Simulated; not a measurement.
**Hg (P6/mmm): frozen displacement of one atom, by script**

Wanted for Hg (P6/mmm): a frozen displacement of one atom.

Computed with an electronic-structure code through its Python package. Level of theory: DFT PBEsol, plane waves, PAW.

## Step 1: Starting point

The structure is hexagonal, space group P6/mmm (No. 191). Conventional cell: a = 5.467 Å, b = 5.467 Å, c = 3.185 Å, α = 90.00°, β = 90.00°, γ = 120.00°. Hg (site symmetry -6m2) is surrounded by 11 Hg at 3.16 to 3.54 Å. Hg (site symmetry 6/mmm) has 14 Hg at 3.19 to 3.54 Å in its first shell of neighbours.

No structure file is read: the coordinates are typed or built in the script.

## Step 2: The code

Contents of push_hg.py:

```python
"""Energy and force of Hg as one atom is pushed off its site."""

import dft as az
import numpy as np
from pymatgen.core import Lattice, Structure
from pymatgen.io.ase import AseAtomsAdaptor

pmg_structure = Structure(
    Lattice([(5.466696, 0.0, 0.0), (-2.733348, 4.734298, 0.0), (0.0, 0.0, 3.185218)]),
    ["Hg", "Hg", "Hg"],
    [
        (1 / 3, 2 / 3, 0.5),
        (2 / 3, 1 / 3, 0.5),
        (0.0, 0.0, 0.0),
    ],
)
structure = az.Crystal.from_ase(AseAtomsAdaptor.get_atoms(pmg_structure))

inverse = np.linalg.inv(np.array(structure.lattice.vectors))
home = np.array(structure.sites[0].position)
values = np.linspace(-0.05, 0.05, 5)
energies, pulls = [], []
for shift in values:
    moved = structure.move(0, to=home + shift * inverse[0])
    base = (
        moved.calculation()
        .functional("PBEsol")
        .pseudopotentials("paw")
        .basis(550)
        .kpoints(spacing=0.24)
        .occupations("Fermi-Dirac", width=0.05)
        .forces()
    )
    rep = base.run().report
    energies.append(rep["free_energy_ev"])
    pulls.append(rep["forces_ev_ang"][0][0])

# the force is minus the slope of the free energy
print("shift (A)   dE (eV)   force along x (eV/A)")
for shift, e, f in zip(values, energies, pulls):
    print(f"{shift:8.3f} {e - energies[2]:10.5f} {f:12.4f}")
print(f"stiffness from energies {2 * np.polyfit(values, energies, 2)[0]:.3f}, from forces {-np.polyfit(values, pulls, 1)[0]:.3f} eV/A^2")
```

## Step 3: What the engine is handed

The engine receives this input (first run):

```yaml
crystal:
  lattice:
    - [5.466696, 0.0, 0.0]
    - [-2.733348, 4.734298, 0.0]
    - [0.0, 0.0, 3.185218]
  atoms:
    - { symbol: Hg, position: [0.32418704094758516, 0.6666666666666666, 0.5] }
    - { symbol: Hg, position: [0.6666666666666666, 0.3333333333333333, 0.5] }
    - { symbol: Hg, position: [0.0, 0.0, 0.0] }
basis:
  ecutwfc: 550.0
kpoints:
  mp_grid:
    kspacing: 0.24
hamiltonian:
  xc: pbesol
  pseudopotentials:
    kind: paw
scf:
  occupations:
    method: fermi_dirac
    width: 0.05
output:
  forces: true
```

## Step 4: Launch

Command:

```bash
$ python push_hg.py
```

The program printed:

```text
shift (A)   dE (eV)   force along x (eV/A)
  -0.050    0.00130       0.0522
  -0.025    0.00032       0.0259
   0.000    0.00000       0.0000
   0.025    0.00032      -0.0259
   0.050    0.00130      -0.0522
stiffness from energies 1.040, from forces 1.043 eV/A^2
```

Wall time 47 s (1 thread of Intel Xeon 6975P-C (Granite Rapids), shared host); peak memory 0.68 GiB.

## Step 5: Inputs of later runs

The engine's inputs for some of the other runs:

Run 3, against run 1:

```diff
@@ -7 +7 @@
-    - { symbol: Hg, position: [0.32418704094758516, 0.6666666666666666, 0.5] }
+    - { symbol: Hg, position: [0.3333333333333333, 0.6666666666666666, 0.5] }
```

Run 4, against run 1:

```diff
@@ -7 +7 @@
-    - { symbol: Hg, position: [0.32418704094758516, 0.6666666666666666, 0.5] }
+    - { symbol: Hg, position: [0.3379064795262074, 0.6666666666666666, 0.5] }
```

Run 5, against run 1:

```diff
@@ -7 +7 @@
-    - { symbol: Hg, position: [0.32418704094758516, 0.6666666666666666, 0.5] }
+    - { symbol: Hg, position: [0.34247962571908147, 0.6666666666666666, 0.5] }
```

## Step 6: What each run gave

From the records of these 5 runs:

```tsv
run	shift of atom 1 from run 1 (Å)	energy from run 3 (meV/atom)	SCF cycles	CPU time (s)
1	0.000	0.43	6	11
2	0.025	0.11	6	11
3	0.050	0.00	6	2.2
4	0.075	0.11	6	11
5	0.100	0.43	6	11
```

Energies are free energies F = E - TS of the smeared occupations. 

## Step 7: Summary of results

| quantity | value |
| --- | --- |
| runs compared | 5 |
| range of energy | 0.43 meV/atom |
| lowest point, shift of atom 1 from run 1 (Å) | 0.050 |

The curvature of the energy gives 1.040 eV/Å² and the slope of the force 1.043 eV/Å², a positive curvature. Caveats:
- The mesh is modest for a metal, so energies can be off by several to tens of meV an atom and pressures by half a GPa or more; differences at equal mesh fare better.
- In a metal a curvature from energy changes of a few meV or less hangs on mesh and smearing, in size and even in sign.
- Spin-orbit coupling, which matters for elements this heavy, is left out.
- This isn't the structure that Hg takes at ambient conditions.
- All periodic images of the atom move with it, so the curvature is one diagonal element of the zone-centre force constants and no normal mode; a positive value doesn't exclude soft modes in which several atoms move. 
